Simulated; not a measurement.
# InTe3Mo: a trial structure relaxed, part 2 of 2

Aim: relax a trial structure of InTe3Mo and see where it ends.

DFT PBE, scalar-relativistic, plane waves, PAW. Earlier steps stand in the parts before.

## 4. Spin check on a coarse mesh

The input, input.yaml:

```yaml
crystal:
  lattice:
    - [5.3956134537, 0.0, 0.0]
    - [0.0, 5.3956134537, 0.0]
    - [0.0, 0.0, 5.3956134537]
  atoms:
    - { symbol: In, position: [0.0, 0.0, 0.0] }
    - { symbol: Te, position: [0.0, 0.5, 0.5] }
    - { symbol: Te, position: [0.5, 0.0, 0.5] }
    - { symbol: Te, position: [0.5, 0.5, 0.0] }
    - { symbol: Mo, position: [0.5, 0.5, 0.5], spin: 1.0 }
basis:
  ecutwfc: 420
kpoints:
  mp_grid: { grid: [4, 4, 4] }
hamiltonian:
  xc: pbe
scf:
  occupations: { method: gaussian, width: 0.1 }
  lower_state_search: "off"
output:
  forces: true
  stress: true
  eigenvalues: true
  populations: true
magnetization:
  spin_polarized: true
```

Command:

```
dft run input.yaml --threads 1 --pin off --max-ram 2560MiB --backend cpu --events-out ev --progress --plain --runs-dir out
```

What it wrote (excerpt; [...] marks lines left out):

```text
[...]
SCF converged after 18 iterations
Magnetization: 0.9341 μB (37.9670 up, 37.0330 down)
Absolute magnetization: 1.1686 μB (∫|ρ↑−ρ↓|, with the PAW one-centre terms)
Spin contamination: 0.0631 ħ² per cell (⟨S²⟩ above its minimum at these occupations)
Per-site moments (μB) at R_I (Å): [(0.02816767726149072, 1.5738008804812134), (-0.024849061718545604, 1.1128452748256252), (-0.02484906171854617, 1.1128452748256252), (-0.024849061718545135, 1.1128452748256252), (0.8042143270248808, 1.1128452748256252)]
Free energy (F): -31492.319894 eV
[...]
E sigma→0 (E₀):  -31492.306785 eV
Entropy (-TS):   -0.026219 eV (-5.244 meV/atom)
Fermi energy:    8.991090 eV
[...]
--- Forces (eV/Å), atoms counted from 1 ---
  atom   1  In    -0.00000000     0.00000000     0.00000000
  atom   2  Te     0.00000000    -0.00000000    -0.00000000
  atom   3  Te     0.00000000    -0.00000000    -0.00000000
  atom   4  Te     0.00000000     0.00000000    -0.00000000
  atom   5  Mo     0.00000000     0.00000000     0.00000000
[...]
--- Stress (GPa, compression-positive) ---
        0.162212       0.000000       0.000000
        0.000000       0.162212       0.000000
        0.000000       0.000000       0.162212
  P = ⅓ Tr σ = 0.1622 GPa (1.622 kbar)
--- Band table (eV; the first three rows and the last of 20) ---
[...]
--- Löwdin populations: 5 sites ---
  site symbol       q [e]    m [muB]
     0     In     12.9670     0.0764
     1     Te     15.9546    -0.0437
     2     Te     15.9546    -0.0437
     3     Te     15.9546    -0.0437
     4     Mo     13.9664     0.9764
  spilling = 0.002707 (of n_electrons = 75.000000)
```

Run time: 17 s. Hardware: 1 thread of Arm Neoverse V2, shared host; peak memory 0.5 GiB.

By site:

```csv
atom,moment in the atom's sphere (μB),Löwdin electrons
In1,0.03,12.97
Te2,-0.02,15.95
Te3,-0.02,15.95
Te4,-0.02,15.95
Mo5,0.80,13.97
```

The Löwdin counts miss 0.20 of the 75 electrons, which the atomic orbitals do not span, so they are no charges.

The same cell is solved with trial moments on Mo. The largest site moment that stays is 0.80 μB and the cell's total 0.93 μB. The workflow keeps spin only above 0.25 μB on a site, so spin is kept from here on.

## 5. Full relaxation

The end of the coarse run is made exact in the group found at a tolerance of 0.06 Å and reduced to its primitive cell.

The input, input.yaml:

```yaml
crystal:
  lattice:
    - [5.3956134537, 0.0, 0.0]
    - [0.0, 5.3956134537, 0.0]
    - [0.0, 0.0, 5.3956134537]
  atoms:
    - { symbol: In, position: [0.0, 0.0, 0.0] }
    - { symbol: Te, position: [0.0, 0.5, 0.5] }
    - { symbol: Te, position: [0.5, 0.0, 0.5] }
    - { symbol: Te, position: [0.5, 0.5, 0.0] }
    - { symbol: Mo, position: [0.5, 0.5, 0.5], spin: 0.88 }
basis:
  ecutwfc: 420
kpoints:
  mp_grid: { grid: [8, 8, 8] }
hamiltonian:
  xc: pbe
scf:
  occupations: { method: gaussian, width: 0.1 }
output:
  forces: true
  stress: true
  eigenvalues: true
  populations: true
  write_density: true
  write_potential: true
  elf: true
  volumetric_format: npy
magnetization:
  spin_polarized: true
relax:
  adjacent_minimum: "off"
  f_tol: 0.01
  max_steps: 80
  cell: { stress_tol: 0.05 }
```

Command:

```
dft run input.yaml --threads 1 --pin off --max-ram 2560MiB --backend cpu --events-out ev --progress --plain --runs-dir out
```

What it wrote (excerpt; [...] marks lines left out):

```text
Warning: RAYON_NUM_THREADS=1 ignored (pool sized by the plan → 1); use --threads N
[...]
[... 5 set-up lines as earlier in the session ...]
[...]
Crystal: 5 atoms, lattice volume = 157.081 Å³
Basis set: ecut = 420 eV, 3071 PW (Γ), exchange–correlation on 80×80×80 points (8 copies of the dense FFT grid, shifted against one another)
Bands: 46, of which v1, the nominal top of the filled ones, is band 38 counted from 1 (37 counted from 0)
[... 1 set-up line as earlier in the session ...]
Space group: Pm-3m (ITA 221), of the structure as read, at distance tolerance 5.4e-5 Å
[...]
  F+E_penalty+E_count = -31492.37645000 eV   max|allowed force component| = 7.757e-30 eV/Å   (the final SCF, on the basis selected at the relaxed cell)
  cell:  # Å, volume = 156.7570 Å³
    - [5.391906553373979, -8.024708101613482e-36, 4.81482486096809e-35]
    - [-8.024708101613482e-36, 5.391906553373979, -1.2037062152420224e-35]
    - [4.81482486096809e-35, -1.2037062152420224e-35, 5.391906553373979]
  atoms:
    - { symbol: In, position: [3.2882503946320565e-36, -7.668711167693136e-38, -1.3245955653288142e-37] }
    - { symbol: Te, position: [1.2781185279488482e-37, 0.5, 0.5] }
    - { symbol: Te, position: [0.5, 1.0457333410490901e-38, 0.5] }
    - { symbol: Te, position: [0.5, 0.5, 9.992563036691064e-38] }
    - { symbol: Mo, position: [0.5, 0.5, 0.5] }
--- Löwdin populations: 5 sites ---
  site symbol       q [e]    m [muB]
     0     In     12.9866     0.0735
     1     Te     15.9356    -0.0082
     2     Te     15.9356    -0.0082
     3     Te     15.9356    -0.0082
     4     Mo     14.0071     0.7045
  spilling = 0.002661 (of n_electrons = 75.000000)
```

Run time: 1.8 min. Hardware: 1 thread of Arm Neoverse V2, shared host; peak memory 0.69 GiB.

The steps of the relaxation:

```csv
step,E - E(step 1) (eV/cell),largest force component (eV/Å),pressure (GPa),volume (Å³)
1,0.0000,0.0000,-0.08,157.08
2,-0.0001,0.0000,0.02,156.76
3,-0.0001,0.0000,0.02,156.76
```

Step 1 is the start. Step 3 repeats the geometry before it on a plane-wave basis chosen anew for that cell, so its energy need not be comparable with the rows above.

|  | before | after | change |
| --- | --- | --- | --- |
| a (Å) | 5.396 | 5.392 | -0.1 % |
| b (Å) | 5.396 | 5.392 | -0.1 % |
| c (Å) | 5.396 | 5.392 | -0.1 % |
| volume (Å³/atom) | 31.42 | 31.35 | -0.2 % |
| shortest distance (Å) | 2.698 | 2.696 | -0.1 % |
| space group (0.01 Å) | Pm-3m | Pm-3m | same |

The run keeps the 48 symmetry operations of the start, so it could not have lowered the symmetry.

By site:

```csv
atom,moment in the atom's sphere (μB),Löwdin electrons
In1,0.03,12.99
Te2,-0.01,15.94
Te3,-0.01,15.94
Te4,-0.01,15.94
Mo5,0.58,14.01
```

The Löwdin counts miss 0.20 of the 75 electrons, which the atomic orbitals do not span, so they are no charges.

Density in a lattice plane of the grid's cell (edges 5.39 and 5.39 Å, at 0.500 of the third edge), which holds Te and Mo.

Values in e/Å³, 12 rows by 12 columns:
```
 0.03  0.03  0.06  0.18  0.56  3.24  7.40  3.24  0.56  0.18  0.06  0.03
 0.06  0.06  0.07  0.13  0.31  0.65  0.93  0.65  0.31  0.13  0.07  0.06
 0.21  0.18  0.13  0.12  0.20  0.34  0.43  0.34  0.20  0.12  0.13  0.18
 0.74  0.56  0.31  0.20  0.25  0.60  0.95  0.60  0.25  0.20  0.31  0.56
 7.62  3.24  0.65  0.34  0.60  3.28  5.18  3.28  0.60  0.34  0.65  3.24
16.28  7.40  0.93  0.43  0.95  5.18  6.52  5.18  0.95  0.43  0.93  7.40
 7.62  3.24  0.65  0.34  0.60  3.28  5.18  3.28  0.60  0.34  0.65  3.24
 0.74  0.56  0.31  0.20  0.25  0.60  0.95  0.60  0.25  0.20  0.31  0.56
 0.21  0.18  0.13  0.12  0.20  0.34  0.43  0.34  0.20  0.12  0.13  0.18
 0.06  0.06  0.07  0.13  0.31  0.65  0.93  0.65  0.31  0.13  0.07  0.06
 0.03  0.03  0.06  0.18  0.56  3.24  7.40  3.24  0.56  0.18  0.06  0.03
 0.02  0.03  0.06  0.21  0.74  7.62 16.28  7.62  0.74  0.21  0.06  0.03
```
Columns run along the first of these edges and rows up along the second, over one cell in 12 and 12 even steps from the bottom left corner. Atoms in the plane (fractional): Te at (0.00, 0.50), Te at (0.50, 0.00), Mo at (0.50, 0.50).

ELF in the same plane.

Ten even steps from ' ' (0.01) to '@' (0.73):
```
      ..--**%%%%##++::      ::++##%%%%**--..    
      ..::==##%%##**==--::--==**##%%##==::..    
::::......::++##%%####******####%%##++::......::
**++==--::::--++##%%##########%%##++--::::--==++
%%%%##**==------==++++++++++++++==------==**##%%
####%%%%##++----::::::::::::::::::----++##%%%%##
++****##%%##++--::--++******++--::--++##%%##****
::::==**####++----**@@@@@@@@@@**----++####**==::
    ::++####++::==%%@@@@%%@@@@%%==::++####++::  
..  ..==####++::==%%@@##++##@@%%==::++####==..  
    ::++####++::==%%@@@@%%@@@@%%==::++####++::  
::::==**####++----**@@@@@@@@@@**----++####**==::
++****##%%##++--::--++******++--::--++##%%##****
####%%%%##++----::::::::::::::::::----++##%%%%##
%%%%##**==------==++++++++++++++==------==**##%%
**++==--::::--++##%%##########%%##++--::::--==++
::::......::++##%%####******####%%##++::......::
      ..::==##%%##**==--::--==**##%%##==::..    
      ..--**%%%%##++::      ::++##%%%%**--..    
      ..--##%%####==..  ..  ..==####%%##--..    
```
Columns run along the first of these edges and rows up along the second, over one cell in 24 and 20 even steps from the bottom left corner. Atoms in the plane (fractional): Te at (0.00, 0.50), Te at (0.50, 0.00), Mo at (0.50, 0.50).

Both are smooth fields of the valence electrons: close to the nuclei they are not physical.

Spin density (up less down) in a lattice plane of the grid's cell (edges 5.39 and 5.39 Å, at 0.500 of the third edge), which holds Te and Mo.

Ten even steps from '0' (0.00 e/Å³) to '9' (0.16 e/Å³):
```
000000000000000000000000
000000000000000000000000
000000000000000000000000
000000000000000000000000
000000000000000000000000
000000001111111110000000
000000011343234311000000
000000012698689621000000
000000012599999521000000
000000001479997410000000
000000012599999521000000
000000012698689621000000
000000011343234311000000
000000001111111110000000
000000000000000000000000
000000000000000000000000
000000000000000000000000
000000000000000000000000
000000000000000000000000
000000000000000000000000
```
Columns run along the first of these edges and rows up along the second, over one cell in 24 and 20 even steps from the bottom left corner. Atoms in the plane (fractional): Te at (0.00, 0.50), Te at (0.50, 0.00), Mo at (0.50, 0.50).

Outside the cores ELF peaks at 0.67 beside Te, off the lines to its neighbours, 1.3 Å from Te.

## 6. Outcome

The summary covers parts 1 to 2. Changes of volume or cell count from the first structure of part 1.

| quantity | value |
| --- | --- |
| symmetry at the end (tolerance 0.05 Å) | space group Pm-3m (No. 221) |
| conventional cell | a = 5.392 Å, b = 5.392 Å, c = 5.392 Å, α = 90.00°, β = 90.00°, γ = 90.00° |
| volume | 31.35 Å³/atom |
| energy over the elements | +0.28 eV/atom |
| gap on the mesh | none (metal) |
| total moment | 0.76 μB/cell |

The space group Pm-3m (No. 221) is kept, and the volume per atom shrinks by 20.1 % from the first guess. The formation energy is positive, so the separate elements lie lower. No finished test with a distortion of lower symmetry is shown, so the end may be a saddle point. Spin-orbit coupling is left out for Te. Other magnetic orders were not searched.
